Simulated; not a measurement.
# TiSi: bonding charge in real space, part 2 of 3

Aim: see in TiSi how the density differs from that of free atoms, which states sit where, where a hole goes, how the density follows a moved atom, how expansion changes the bonding charge and how the functional moves the density. The geometry is as listed and is not relaxed.

DFT PBE, scalar-relativistic, plane waves, PAW. The steps go on from the part before.

## (6) Moving Si8 by 0.05 Å

The shift is (0.007, -0.004, -0.049) Å; all periodic copies of the atom move with it.

Contents of input.yaml:

```yaml
crystal:
  lattice:
    - [6.51223075, 0.0, 0.0]
    - [0.0, 3.63174164, 0.0]
    - [0.0, 0.0, 4.99348361]
  atoms:
    - { symbol: Ti, position: [0.67568383, 0.25, 0.37178419] }
    - { symbol: Ti, position: [0.32431617, 0.75, 0.62821581] }
    - { symbol: Ti, position: [0.82431617, 0.75, 0.87178419] }
    - { symbol: Ti, position: [0.17568383, 0.25, 0.12821581] }
    - { symbol: Si, position: [0.54392999, 0.25, 0.85539789] }
    - { symbol: Si, position: [0.45607001, 0.75, 0.14460211] }
    - { symbol: Si, position: [0.95607001, 0.75, 0.35539789] }
    - { symbol: Si, position: [0.045011815, 0.2488669817, 0.6347232636] }
basis:
  ecutwfc: 500
  fft_grid_basis: typed
kpoints:
  mp_grid: { grid: [6, 10, 8] }
hamiltonian:
  xc: pbe
scf:
  occupations: { method: gaussian, width: 0.05 }
output:
  forces: true
  stress: true
  eigenvalues: true
  bader: true
  write_density: true
  volumetric_format: npy
```

Command:

```console
> dft run input.yaml --threads 2 --pin off --max-ram 4096MiB --backend cpu --events-out ev --progress --plain --runs-dir out
```

The log of the run, cut to the lines that bear on the results:

```text
Warning: RAYON_NUM_THREADS=2 ignored (pool sized by the plan → 2); use --threads N
[...]
Pseudopotentials: kind: paw
Pseudopotential: Ti, paw, valence charge 12, recommended cutoff 420 eV (normal), Ti.paw
Pseudopotential: Si, paw, valence charge 4, recommended cutoff 420 eV (normal), Si.paw
Functional definition: PBE
[...]
Crystal: 8 atoms, lattice volume = 118.100 Å³
[...]
        0.081120       0.023257       1.721913
  P = ⅓ Tr σ = 1.7314 GPa (17.314 kbar)
--- Band table (eV; the first three rows and the last of 244) ---
[...]
--- Bader charges: 8 sites ---
  site symbol  charge [e]  shift [e]
     0     Ti      1.1489     0.0054
     1     Ti      1.1481     0.0053
     2     Ti      1.1512     0.0054
     3     Ti      1.1492     0.0056
     4     Si     -1.1552     0.0054
     5     Si     -1.1509     0.0053
     6     Si     -1.1334     0.0060
     7     Si     -1.1579     0.0050
  estimated error of the sums over rays = 7.4e-4 e
```

It took 2.3 min on 2 threads of AMD EPYC 7R43 (Zen 3), shared host; peak memory 1.2 GiB.

Change of the density less the rigid motion of the neutral atom's own density.

About 0.04 e is rearranged in the cell. The largest gain outside the cores, 0.007 e/Å³, lies 1.0 Å from a Si nucleus, and the largest loss, 0.007 e/Å³, at the edge of the Ti core regions.

The force on it changes by 0.61 eV/Å along the move, against it: a stiffness of about 12 eV/Å² for this sublattice shift.

## (7) The cell at 106 % of its volume

Fractional coordinates and the k mesh are kept.

Contents of input.yaml:

```yaml
crystal:
  lattice:
    - [6.6399539753, 0.0, 0.0]
    - [0.0, 3.7029703439, 0.0]
    - [0.0, 0.0, 5.0914199173]
  atoms:
    - { symbol: Ti, position: [0.67568383, 0.25, 0.37178419] }
    - { symbol: Ti, position: [0.32431617, 0.75, 0.62821581] }
    - { symbol: Ti, position: [0.82431617, 0.75, 0.87178419] }
    - { symbol: Ti, position: [0.17568383, 0.25, 0.12821581] }
    - { symbol: Si, position: [0.54392999, 0.25, 0.85539789] }
    - { symbol: Si, position: [0.45607001, 0.75, 0.14460211] }
    - { symbol: Si, position: [0.95607001, 0.75, 0.35539789] }
    - { symbol: Si, position: [0.04392999, 0.25, 0.64460211] }
basis:
  ecutwfc: 500
  fft_grid_basis: typed
kpoints:
  mp_grid: { grid: [6, 10, 8] }
hamiltonian:
  xc: pbe
scf:
  occupations: { method: gaussian, width: 0.05 }
output:
  forces: true
  stress: true
  eigenvalues: true
  bader: true
  write_density: true
  volumetric_format: npy
  elf: true
```

Command:

```console
> dft run input.yaml --threads 2 --pin off --max-ram 4096MiB --backend cpu --events-out ev --progress --plain --runs-dir out
```

The log of the run:

```text
Warning: RAYON_NUM_THREADS=2 ignored (pool sized by the plan → 2); use --threads N
Engine: dft, x86_64-unknown-linux-gnu
Pseudopotentials: kind: paw
Pseudopotential: Ti, paw, valence charge 12, recommended cutoff 420 eV (normal), Ti.paw
Pseudopotential: Si, paw, valence charge 4, recommended cutoff 420 eV (normal), Si.paw
Functional definition: PBE
  parameter kappa = 0.804
  parameter beta = 0.06672455060314922
  exchange = pbe_x(kappa = kappa, mu = beta*pi^2/3)
  correlation = pbe_c(beta = beta)
Crystal: 8 atoms, lattice volume = 125.186 Å³
Basis set: ecut = 500 eV, 3175 PW (Γ), exchange–correlation on 100×60×80 points (8 copies of the dense FFT grid, shifted against one another)
Bands: 40, of which v1, the nominal top of the filled ones, is band 32 counted from 1 (31 counted from 0)
Symmetry: 8 space group operations
Space group: Pnma (ITA 62), of the structure as read, at distance tolerance 5.0e-5 Å
k-points: 120 of 480
Non-local potential: Ti, projectors of the file, l = 0: 3, l = 1: 2, l = 2: 3, l = 3: 1
Non-local potential: Si, projectors of the file, l = 0: 2, l = 1: 2, l = 2: 2
PAW form: soft (Blöchl's): semilocal exchange-correlation on the pseudo side does not see the compensation charge
PAW one-centre angular grid: Ti, 590 points (default); XC on 64 Gauss nodes
PAW one-centre angular grid: Si, 110 points (default); XC on 64 Gauss nodes
Initial density: superposition of atomic densities (neutral atoms: chi_scale 0, normalization atom), corrected by the library's trained network
Initial wavefunctions: pseudopotential atomic-orbital guess
Functional: x = pbe(κ = 0.804, μ = 0.2195149727645171), c = pbe(β = 0.06672455060314922)
SCF iter   1: F=—  HF=-12547.984414 eV  |F-HF|=—  |Δ(HF+E_count)|=         —  Δρ=4.11e-3  dr2=1.95e-2  ethr=1.77e-3  ⟨swp⟩=6.3  Hψ=20437  notcnv=0
preconditioner: auto → Kerker (q_TF=auto, 2.440 Å⁻¹)  [metal: Δε(μ)=0.024 eV  Ē_g=5.101 eV  σ=0.050 eV  W_gap=0.26  n_scr=32 (ndim 8)  ℏωp=18.8 eV  f_vac=0.000  D(μ)=1.89/eV (n_scr^D=8)]
SCF iter   2: F=—  HF=-12547.980757 eV  |F-HF|=—  |Δ(HF+E_count)|=   3.66e-3  Δρ=2.03e-3  dr2=4.27e-3  ethr=3.04e-5  ⟨swp⟩=2.0  Hψ=6537  notcnv=0  defer=25
SCF iter   3: F=—  HF=-12547.980160 eV  |F-HF|=—  |Δ(HF+E_count)|=   5.97e-4  Δρ=6.73e-4  dr2=7.69e-4  ethr=6.68e-6  ⟨swp⟩=3.0  Hψ=8747  notcnv=0  defer=25
SCF iter   4: F=—  HF=-12547.980043 eV  |F-HF|=—  |Δ(HF+E_count)|=   1.17e-4  Δρ=1.88e-4  dr2=5.66e-5  ethr=1.20e-6  ⟨swp⟩=2.0  Hψ=5959  notcnv=0  defer=25
SCF iter   5: F=—  HF=-12547.979986 eV  |F-HF|=—  |Δ(HF+E_count)|=   5.73e-5  Δρ=4.22e-5  dr2=1.71e-6  ethr=8.84e-8  ⟨swp⟩=2.0  Hψ=6397  notcnv=0  defer=23
SCF iter   6: F=—  HF=-12547.979986 eV  |F-HF|=—  |Δ(HF+E_count)|=   5.44e-8  Δρ=1.04e-5  dr2=1.27e-7  ethr=2.67e-9  ⟨swp⟩=2.2  Hψ=5990  notcnv=0  defer=22
SCF iter   7: F=-12547.979986 eV  HF=-12547.979986 eV  |F-HF|=1.55e-9  |Δ(HF+E_count)|=   4.39e-9  Δρ=2.26e-6  dr2=5.50e-9  ethr=1.56e-10  ⟨swp⟩=9.0  Hψ=18516  notcnv=0
SCF 1 converged in 7 iterations: F = -12547.979986 eV  dr2 = 5.50e-9
SCF converged after 7 iterations
Free energy (F): -12547.979986 eV
Harris-Foulkes:  -12547.979986 eV  (|F-HF|=1.55e-9)
Internal energy: -12547.977700 eV  (E = F + TS)
E sigma→0 (E₀):  -12547.978843 eV
Entropy (-TS):   -0.002286 eV (-0.286 meV/atom)
Fermi energy:    12.162389 eV
--- Per-component energies (eV) ---
  E_band       = -598.983386
  E_kinetic    = 1255.908887
  E_local      = -3836.158257  (includes V_loc(G=0)·N_el)
  E_nonlocal   = 134.628114
  E_hartree    = 1610.873413
  E_xc         = -615.842165
  E_vxc        = -681.929991  (∫ρ·V_xc dr)
  E_paw        = -6241.400453  (= ΣΔE_a)
  E_vpaw       = -693.176792  (= ΣTr[D̂ρ^β])
  E_aug_tail   = 0.000415  (compensation charges beyond the density's cutoff)
  E_ewald      = -4855.987652
  E_smearing   = -0.002286  (= −TS)
  E_closure    = -0.000000  (closes the sum)
  Σ components = -12547.979986   (vs F -12547.979986, Δ=0.00e0)
--- Forces (eV/Å), atoms counted from 1 ---
  atom   1  Ti     0.02475723    -0.00000000    -0.00669374
  atom   2  Ti    -0.02475723     0.00000000     0.00669374
  atom   3  Ti    -0.02475723     0.00000000    -0.00669374
  atom   4  Ti     0.02475723     0.00000000     0.00669374
  atom   5  Si     0.03337807     0.00000000    -0.04596692
  atom   6  Si    -0.03337807     0.00000000     0.04596692
  atom   7  Si    -0.03337807     0.00000000    -0.04596692
  atom   8  Si     0.03337807     0.00000000     0.04596692
  max |Σ_I F_I| component: 6.94e-18 eV/Å
--- Stress (GPa, compression-positive) ---
       -6.026286       0.000000       0.000000
        0.000000      -6.225216       0.000000
        0.000000       0.000000      -6.592820
  P = ⅓ Tr σ = -6.2814 GPa (-62.814 kbar)
--- Band table (eV; the first three rows and the last of 120) ---
  k-point 0: bands = ["-44.7547", "-44.7406", "-44.7333", "-44.7264", "-21.1015", "-21.0995", "-21.0679", "-21.0471", "-21.0470", "-21.0287", "-21.0093", "-20.9863", "-20.9617", "-20.9601", "-20.9507", "-20.9238", "0.5627", "2.0552", "5.6241", "5.9081", "7.5577", "8.5371", "8.5512", "9.0039", "9.5402", "9.9879", "10.0070", "10.1912", "11.5259", "11.6934", "11.8815", "12.0121", "12.4607", "12.6790", "12.7461", "12.7691", "13.1005", "13.2923", "13.4058", "14.1893"]
  k-point 1: bands = ["-44.7539", "-44.7400", "-44.7342", "-44.7269", "-21.1080", "-21.0911", "-21.0604", "-21.0553", "-21.0447", "-21.0250", "-21.0074", "-20.9886", "-20.9648", "-20.9620", "-20.9505", "-20.9265", "0.6325", "2.0335", "5.5435", "5.9834", "7.1357", "8.5027", "9.0054", "9.0095", "9.4297", "9.8896", "10.1349", "10.3007", "11.6191", "11.7529", "11.8843", "11.9093", "12.3647", "12.6215", "12.7966", "12.8692", "13.0398", "13.3225", "13.3777", "13.9336"]
  k-point 2: bands = ["-44.7517", "-44.7384", "-44.7366", "-44.7283", "-21.1114", "-21.0786", "-21.0705", "-21.0430", "-21.0381", "-21.0236", "-21.0020", "-20.9952", "-20.9731", "-20.9673", "-20.9499", "-20.9332", "0.8319", "1.9473", "5.3839", "6.0942", "6.6546", "8.3371", "9.0246", "9.3232", "9.6326", "9.6651", "10.3709", "10.5657", "11.6283", "11.8179", "11.8595", "11.9511", "12.0978", "12.6289", "12.8259", "12.9572", "13.0949", "13.2897", "13.3990", "13.7465"]
  k-point 119: bands = ["-44.7369", "-44.7369", "-44.7369", "-44.7369", "-21.0994", "-21.0994", "-21.0994", "-21.0994", "-21.0222", "-21.0222", "-21.0222", "-21.0222", "-20.9534", "-20.9534", "-20.9534", "-20.9534", "3.7547", "3.7547", "3.7547", "3.7547", "7.5528", "7.5528", "7.5528", "7.5528", "9.9258", "9.9258", "9.9258", "9.9258", "10.9282", "10.9282", "10.9282", "10.9282", "13.3230", "13.3230", "13.3230", "13.3230", "13.7837", "13.7837", "13.7837", "13.7837"]
--- Bader charges: 8 sites ---
  site symbol  charge [e]  shift [e]
     0     Ti      1.1693     0.0054
     1     Ti      1.1693     0.0054
     2     Ti      1.1693     0.0054
     3     Ti      1.1693     0.0054
     4     Si     -1.1693     0.0054
     5     Si     -1.1693     0.0054
     6     Si     -1.1692     0.0054
     7     Si     -1.1694     0.0054
  estimated error of the sums over rays = 6.7e-4 e
```

It took 84 s on 2 threads of AMD EPYC 7R43 (Zen 3), shared host; peak memory 0.85 GiB.

Deformation density at this volume.

Deformation density in a lattice plane of the grid's cell (edges 6.64 and 5.09 Å, at 0.250 of the third edge), which holds Ti and Si.

Values in 10⁻³ e/Å³, 10 rows by 12 columns:
```
  27.39   24.63   -0.59   -5.40   14.42  -29.39  -75.44  -56.48   -9.64   10.49   -2.28   11.09
   9.27    9.35   19.43   14.55   16.49  -11.89  -50.55  -45.93   -6.30   12.79    7.30   14.55
 -50.55  -45.93   -6.30   12.79    7.30   14.55    9.27    9.35   19.43   14.55   16.49  -11.89
 -75.44  -56.48   -9.64   10.49   -2.28   11.09   27.39   24.63   -0.59   -5.40   14.42  -29.39
 -68.24  -41.29   18.49   12.77   -2.31   -0.21   -7.03  -36.47  -66.59  -34.76   -2.87   -8.99
   0.10    9.84   14.96   -2.28   -4.09   -2.97  -29.47  -93.26 -168.60  -75.78  -31.07    2.00
  -2.39  -16.58  -31.29  -41.11  -16.43   -0.37  -22.02  -63.04  -75.79  -76.14  -31.68    0.52
 -22.02  -63.04  -75.79  -76.14  -31.68    0.52   -2.39  -16.58  -31.29  -41.11  -16.43   -0.37
 -29.47  -93.26 -168.60  -75.78  -31.07    2    0.10    9.84   14.96   -2.28   -4.09   -2.97
  -7.03  -36.47  -66.59  -34.76   -2.87   -8.99  -68.24  -41.29   18.49   12.77   -2.31   -0.21
```
Columns run along the first of these edges and rows up along the second, over one cell in 12 and 10 even steps from the bottom left corner. Atoms in the plane (fractional): Ti at (0.68, 0.37), Ti at (0.18, 0.13), Si at (0.54, 0.86), Si at (0.04, 0.64).

Si–Si (2.44 Å): Δρ is +0.05 e/Å³ at the midpoint. Si–Ti (2.61 Å): Δρ is +0.02 e/Å³ at the midpoint, with little build-up between the atoms. Si–Ti (2.77 Å): Δρ is +0.01 e/Å³ at the midpoint, with little build-up between the atoms. In all about 0.15 e an atom is rearranged against the free atoms. Bader charges: Ti +1.17 and Si −1.17 e.

(Continued in part 3 of 3.)
